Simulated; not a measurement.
# AlInSb2: normal modes and further scans

Aim: for AlInSb2, compute the harmonic modes and trace the energy along mode 4.

Computed with an electronic-structure code (DFT PBEsol, scalar-relativistic, plane waves, PAW, unless a step's input says otherwise).

## Step 1: The system as given

It takes space group P-4m2 (No. 115, tetragonal). Conventional cell: a = 4.506 Å, b = 4.506 Å, c = 6.349 Å, α = 90.00°, β = 90.00°, γ = 90.00°. Around Al (site symmetry -4m2) lie 4 Sb at 2.70 Å. Around In (site symmetry -4m2) lie 4 Sb at 2.82 Å. Sb (site symmetry 2mm) is surrounded by 2 Al at 2.70 Å and 2 In at 2.82 Å.

Structure file:

```cif
data_structure
_symmetry_space_group_name_H-M 'P-4m2'
_symmetry_Int_Tables_number 115
_cell_length_a 4.5062
_cell_length_b 4.5062
_cell_length_c 6.3488
_cell_angle_alpha 90.000
_cell_angle_beta 90.000
_cell_angle_gamma 90.000
_cell_volume 128.92
loop_
_atom_site_label
_atom_site_type_symbol
_atom_site_symmetry_multiplicity
_atom_site_Wyckoff_symbol
_atom_site_fract_x
_atom_site_fract_y
_atom_site_fract_z
_atom_site_occupancy
Al1 Al 1 a 0.00000 0.00000 0.00000 1
In1 In 1 c 0.50000 0.50000 0.50000 1
Sb1 Sb 2 g 0.00000 0.50000 0.23337 1
```

It goes back to an entry of the Materials Project, which need not be the stable form.

The cell is taken as given, not relaxed at this level.

## Step 2: The reference cell

The reference gives a free energy of -18866.4860 eV, pressure -0.73 GPa, largest force 0.012 eV/Å and gap on the mesh 0.39 eV. It was computed beforehand with the settings of the runs below.

## Step 3: Normal modes

The input, input.yaml:

```yaml
crystal:
  lattice:
    - [4.50616554, 0.0, 0.0]
    - [0.0, 4.50616554, 0.0]
    - [0.0, 0.0, 6.34882299]
  atoms:
    - { symbol: Al, position: [0.0, 0.0, 0.0] }
    - { symbol: In, position: [0.5, 0.5, 0.5] }
    - { symbol: Sb, position: [0.0, 0.5, 0.23336537] }
    - { symbol: Sb, position: [0.5, 0.0, 0.76663463] }
basis:
  ecutwfc: 420
kpoints:
  mp_grid: { grid: [8, 8, 6] }
hamiltonian:
  xc: pbesol
scf:
  occupations: { method: gaussian, width: 0.03 }
output:
  eigenvalues: true
phonons:
  method: fd
  supercell: [1, 1, 1]
  amplitude: 0.02
  eigenvectors: true
  dielectric: false
```

On the command line:

```bash
dft run input.yaml --threads 2 --pin off --max-ram 5120MiB --backend cpu --events-out ev --progress --plain --runs-dir out
```

The program printed, shortened:

```text
Warning: RAYON_NUM_THREADS=2 ignored (pool sized by the plan → 2); use --threads N
[...]
Pseudopotentials: kind: paw
Pseudopotential: Al, paw, valence charge 3, recommended cutoff 420 eV (normal), Al.paw
Pseudopotential: In, paw, valence charge 13, recommended cutoff 420 eV (normal), In.paw
Pseudopotential: Sb, paw, valence charge 15, recommended cutoff 420 eV (normal), Sb.paw
Functional definition: PBEsol
[...]
Crystal: 4 atoms, lattice volume = 128.916 Å³
Basis set: ecut = 420 eV, 2501 PW (Γ), exchange–correlation on 64×64×90 points (8 copies of the dense FFT grid, shifted against one another)
Bands: 28, of which v1, the nominal top of the filled ones, is band 23 counted from 1 (22 counted from 0)
Symmetry: 8 space group operations
k-points: 60 of 384 (time reversal used)
[...]
SCF iter   1: F=—  HF=-18866.494567 eV  |F-HF|=—  |Δ(HF+E_count)|=         —  Δρ=3.26e-3  dr2=2.13e-2  ethr=1.77e-3  ⟨swp⟩=7.7  Hψ=8179  notcnv=0
[...]
Symmetry: 1 space group operations
[...]
SCF iter   5: F=-18866.484314 eV  HF=-18866.484314 eV  |F-HF|=1.46e-11  |Δ(HF+E_count)|=  6.18e-11  Δρ=1.60e-7  dr2=5.13e-11  ethr=1.00e-12  ⟨swp⟩=5.0  Hψ=12865  notcnv=0
[...]
SCF converged after 9 iterations
Free energy (F): -18866.486031 eV
[...]
E sigma→0 (E₀):  -18866.486031 eV
Fermi energy:    6.654550 eV
[...]
--- Forces (eV/Å), atoms counted from 1 ---
  atom   1  Al    -0.00000000     0.00000000     0.00000000
  atom   2  In    -0.00000000     0.00000000     0.00000000
  atom   3  Sb     0.00000000     0.00000000     0.01235963
  atom   4  Sb     0.00000000     0.00000000    -0.01235963
[...]
--- Band table (eV; the first three rows and the last of 60) ---
  k-point 0: bands = ["-21.8781", "-21.8781", "-21.8754", "-21.8734", "-21.8617", "-21.8617", "-21.8528", "-21.8527", "-21.8518", "-21.8505", "-7.9627", "-7.8993", "-7.8993", "-7.8479", "-7.8386", "-4.1647", "-2.2630", "0.8143", "4.2064", "4.2064", "6.2903", "6.4575", "6.4575", "6.8501", [...]
--- Phonons: 5 displaced members + reference (amplitude 0.02 Å, Σ member SCF iterations 33) ---
  symmetry images taken by strict's conditions (phonons.symmetry_images: auto; settled by no image being taken that strict refuses)
  ASR residual: 2.263e-3 → 0.000e0 eV/Å²; symmetrization residual: 1.170e-3 eV/Å²
  largest component of a force at the reference: 1.2e-2 eV/Å
  ASR residual per site (eV/Å²): 1.36e-3 2.26e-3 1.03e-3 1.03e-3
  Γ frequencies (cm⁻¹): 0.00 0.00 0.00 49.38 49.38 141.41 167.75 170.66 170.66 286.93 286.93 301.91
  density of states and harmonic sums: on the 14×14×10 q-mesh, interpolated from the force constants of a 1×1×1 supercell (no non-analytic term)
  largest difference from the sums on the solved wave vectors: F 5.43e-1 eV, S 8.02e-4 and C_V 2.58e-4 eV/K
[...]
```

It took 2 min on 2 threads of Arm Neoverse V2, shared host; peak memory 0.84 GiB.

Wavenumbers in cm⁻¹, from the file of eigenvectors (i: imaginary; no LO–TO term): 1: 0, 2: 0, 3: 0, 4: 49, 5: 49, 6: 141, 7: 168, 8: 171, 9: 171, 10: 287, 11: 287, 12: 302. Three modes near zero are the rigid translations.

## Step 4: The scan: a frozen normal mode

Mode 4 of the phonon run on this cell, counted from the lowest, is frozen in: each atom moves by x times its row below, so x is the largest displacement.

```
atom      ux     uy     uz
 Al1   1.000  0.000  0.000
 In2  -0.698  0.000  0.000
 Sb3  -0.549  0.000  0.000
 Sb4   0.985  0.000  0.000
```

## Step 5: Point x = -0.200 Å

The input, input.yaml:

```yaml
crystal:
  lattice:
    - [4.50616554, 0.0, 0.0]
    - [0.0, 4.50616554, 0.0]
    - [0.0, 0.0, 6.34882299]
  atoms:
    - { symbol: Al, position: [-0.0443836335, 0.0, 0.0] }
    - { symbol: In, position: [0.5309648369, 0.5, 0.5] }
    - { symbol: Sb, position: [0.0243698209, 0.5, 0.23336537] }
    - { symbol: Sb, position: [0.4562660043, 0.0, 0.76663463] }
basis:
  ecutwfc: 420
kpoints:
  mp_grid: { grid: [8, 8, 6] }
hamiltonian:
  xc: pbesol
scf:
  occupations: { method: gaussian, width: 0.03 }
output:
  forces: true
  stress: true
  eigenvalues: true
```

On the command line:

```bash
dft run input.yaml --threads 2 --pin off --max-ram 5120MiB --backend cpu --events-out ev --progress --plain --runs-dir out
```

The program printed, shortened:

```text
Warning: RAYON_NUM_THREADS=2 ignored (pool sized by the plan → 2); use --threads N
[...]
Pseudopotentials: kind: paw
Pseudopotential: Al, paw, valence charge 3, recommended cutoff 420 eV (normal), Al.paw
Pseudopotential: In, paw, valence charge 13, recommended cutoff 420 eV (normal), In.paw
Pseudopotential: Sb, paw, valence charge 15, recommended cutoff 420 eV (normal), Sb.paw
Functional definition: PBEsol
[...]
Crystal: 4 atoms, lattice volume = 128.916 Å³
Basis set: ecut = 420 eV, 2501 PW (Γ), exchange–correlation on 64×64×90 points (8 copies of the dense FFT grid, shifted against one another)
Bands: 28, of which v1, the nominal top of the filled ones, is band 23 counted from 1 (22 counted from 0)
Symmetry: 2 space group operations
Space group: Pm (ITA 6), of the structure as read, at distance tolerance 5.1e-5 Å
k-points: 130 of 384 (time reversal used)
[...]
SCF iter   1: F=—  HF=-18866.448941 eV  |F-HF|=—  |Δ(HF+E_count)|=         —  Δρ=3.07e-3  dr2=1.93e-2  ethr=1.77e-3  ⟨swp⟩=7.7  Hψ=17624  notcnv=0
[...]
SCF iter   7: F=-18866.440119 eV  HF=-18866.440119 eV  |F-HF|=6.21e-8  |Δ(HF+E_count)|=   4.17e-7  Δρ=4.45e-6  dr2=3.03e-8  ethr=2.17e-10  ⟨swp⟩=4.3  Hψ=16370  notcnv=0
[...]
SCF converged after 7 iterations
Free energy (F): -18866.440119 eV
[...]
E sigma→0 (E₀):  -18866.440119 eV
Fermi energy:    6.689618 eV
[...]
--- Forces (eV/Å), atoms counted from 1 ---
  atom   1  Al     0.06270216     0.00000000     0.09948745
  atom   2  In    -0.16306047     0.00000000     0.14240361
  atom   3  Sb    -0.13940480     0.00000000    -0.11600679
  atom   4  Sb     0.23976312     0.00000000    -0.12588312
[...]
--- Stress (GPa, compression-positive) ---
       -0.853739       0.000000      -0.244000
        0.000000      -1.290087       0.000000
       -0.243999       0.000000      -0.891250
  P = ⅓ Tr σ = -1.0117 GPa (-10.117 kbar)
--- Band table (eV; the first three rows and the last of 130) ---
[... band rows left out ...]
[...]
```

Run time: 22 s. Hardware: 2 threads of Arm Neoverse V2, shared host; peak memory 0.61 GiB.

## Step 6: At x = 0.150 Å

The input, input.yaml:

```yaml
crystal:
  lattice:
    - [4.50616554, 0.0, 0.0]
    - [0.0, 4.50616554, 0.0]
    - [0.0, 0.0, 6.34882299]
  atoms:
    - { symbol: Al, position: [0.0332877252, 0.0, 0.0] }
    - { symbol: In, position: [0.4767763723, 0.5, 0.5] }
    - { symbol: Sb, position: [-0.0182773657, 0.5, 0.23336537] }
    - { symbol: Sb, position: [0.5328004968, 0.0, 0.76663463] }
basis:
  ecutwfc: 420
kpoints:
  mp_grid: { grid: [8, 8, 6] }
hamiltonian:
  xc: pbesol
scf:
  occupations: { method: gaussian, width: 0.03 }
output:
  forces: true
  stress: true
  eigenvalues: true
```

On the command line:

```bash
dft run input.yaml --threads 2 --pin off --max-ram 5120MiB --backend cpu --events-out ev --progress --plain --runs-dir out
```

The program printed, shortened:

```text
[...]
SCF converged after 7 iterations
Free energy (F): -18866.460966 eV
[...]
E sigma→0 (E₀):  -18866.460966 eV
Fermi energy:    6.675143 eV
[...]
--- Forces (eV/Å), atoms counted from 1 ---
  atom   1  Al    -0.04250308     0.00000000     0.05698294
  atom   2  In     0.11630570     0.00000000     0.08205700
  atom   3  Sb     0.09854508     0.00000000    -0.06138555
  atom   4  Sb    -0.17234724     0.00000000    -0.07765348
[...]
--- Stress (GPa, compression-positive) ---
       -0.812967       0.000000       0.179777
        0.000000      -1.069137       0.000000
        0.179776       0.000000      -0.788152
  P = ⅓ Tr σ = -0.8901 GPa (-8.901 kbar)
--- Band table (eV; the first three rows and the last of 130) ---
  k-point 0: bands = ["-21.8870", "-21.8738", "-21.8731", "-21.8699", "-21.8642", "-21.8596", "-21.8525", "-21.8524", "-21.8494", "-21.8483", "-7.9580", "-7.8994", "-7.8941", "-7.8467", "-7.8375", "-4.1528", "-2.2519", "0.8260", "4.2099", "4.2287", "6.2749", "6.3851", "6.4976", "6.8527", [...]
[...]
```

Run time: 27 s. Hardware: 2 threads of Arm Neoverse V2, shared host; peak memory 0.62 GiB.

## Step 7: x = -0.100 Å

The input, input.yaml:

```yaml
crystal:
  lattice:
    - [4.50616554, 0.0, 0.0]
    - [0.0, 4.50616554, 0.0]
    - [0.0, 0.0, 6.34882299]
  atoms:
    - { symbol: Al, position: [-0.0221918168, 0.0, 0.0] }
    - { symbol: In, position: [0.5154824185, 0.5, 0.5] }
    - { symbol: Sb, position: [0.0121849105, 0.5, 0.23336537] }
    - { symbol: Sb, position: [0.4781330021, 0.0, 0.76663463] }
basis:
  ecutwfc: 420
kpoints:
  mp_grid: { grid: [8, 8, 6] }
hamiltonian:
  xc: pbesol
scf:
  occupations: { method: gaussian, width: 0.03 }
output:
  forces: true
  stress: true
  eigenvalues: true
```

On the command line:

```bash
dft run input.yaml --threads 2 --pin off --max-ram 5120MiB --backend cpu --events-out ev --progress --plain --runs-dir out
```

The program printed, shortened:

```text
Warning: RAYON_NUM_THREADS=2 ignored (pool sized by the plan → 2); use --threads N
[...]
Pseudopotentials: kind: paw
Pseudopotential: Al, paw, valence charge 3, recommended cutoff 420 eV (normal), Al.paw
Pseudopotential: In, paw, valence charge 13, recommended cutoff 420 eV (normal), In.paw
Pseudopotential: Sb, paw, valence charge 15, recommended cutoff 420 eV (normal), Sb.paw
Functional definition: PBEsol
[...]
Crystal: 4 atoms, lattice volume = 128.916 Å³
Basis set: ecut = 420 eV, 2501 PW (Γ), exchange–correlation on 64×64×90 points (8 copies of the dense FFT grid, shifted against one another)
Bands: 28, of which v1, the nominal top of the filled ones, is band 23 counted from 1 (22 counted from 0)
Symmetry: 2 space group operations
Space group: Pm (ITA 6), of the structure as read, at distance tolerance 5.1e-5 Å
k-points: 130 of 384 (time reversal used)
[...]
SCF iter   1: F=—  HF=-18866.483967 eV  |F-HF|=—  |Δ(HF+E_count)|=         —  Δρ=3.12e-3  dr2=2.04e-2  ethr=1.77e-3  ⟨swp⟩=7.7  Hψ=17640  notcnv=0
[...]
SCF iter   7: F=-18866.475144 eV  HF=-18866.475144 eV  |F-HF|=6.41e-8  |Δ(HF+E_count)|=   3.90e-7  Δρ=4.33e-6  dr2=2.89e-8  ethr=2.17e-10  ⟨swp⟩=4.8  Hψ=17224  notcnv=0
[...]
SCF converged after 7 iterations
Free energy (F): -18866.475144 eV
[...]
E sigma→0 (E₀):  -18866.475144 eV
Fermi energy:    6.663809 eV
[...]
--- Forces (eV/Å), atoms counted from 1 ---
  atom   1  Al     0.02609646     0.00000000     0.02564751
  atom   2  In    -0.07450436     0.00000000     0.03713693
  atom   3  Sb    -0.06262929     0.00000000    -0.02094127
  atom   4  Sb     0.11103674     0.00000000    -0.04184259
[...]
--- Stress (GPa, compression-positive) ---
       -0.786971       0.000000      -0.118114
        0.000000      -0.904293       0.000000
       -0.118114       0.000000      -0.710340
  P = ⅓ Tr σ = -0.8005 GPa (-8.005 kbar)
--- Band table (eV; the first three rows and the last of 130) ---
[... band rows left out ...]
[...]
```

Wall time 22 s (2 threads of Arm Neoverse V2, shared host); peak memory 0.61 GiB.

[end of part 1 of 2]
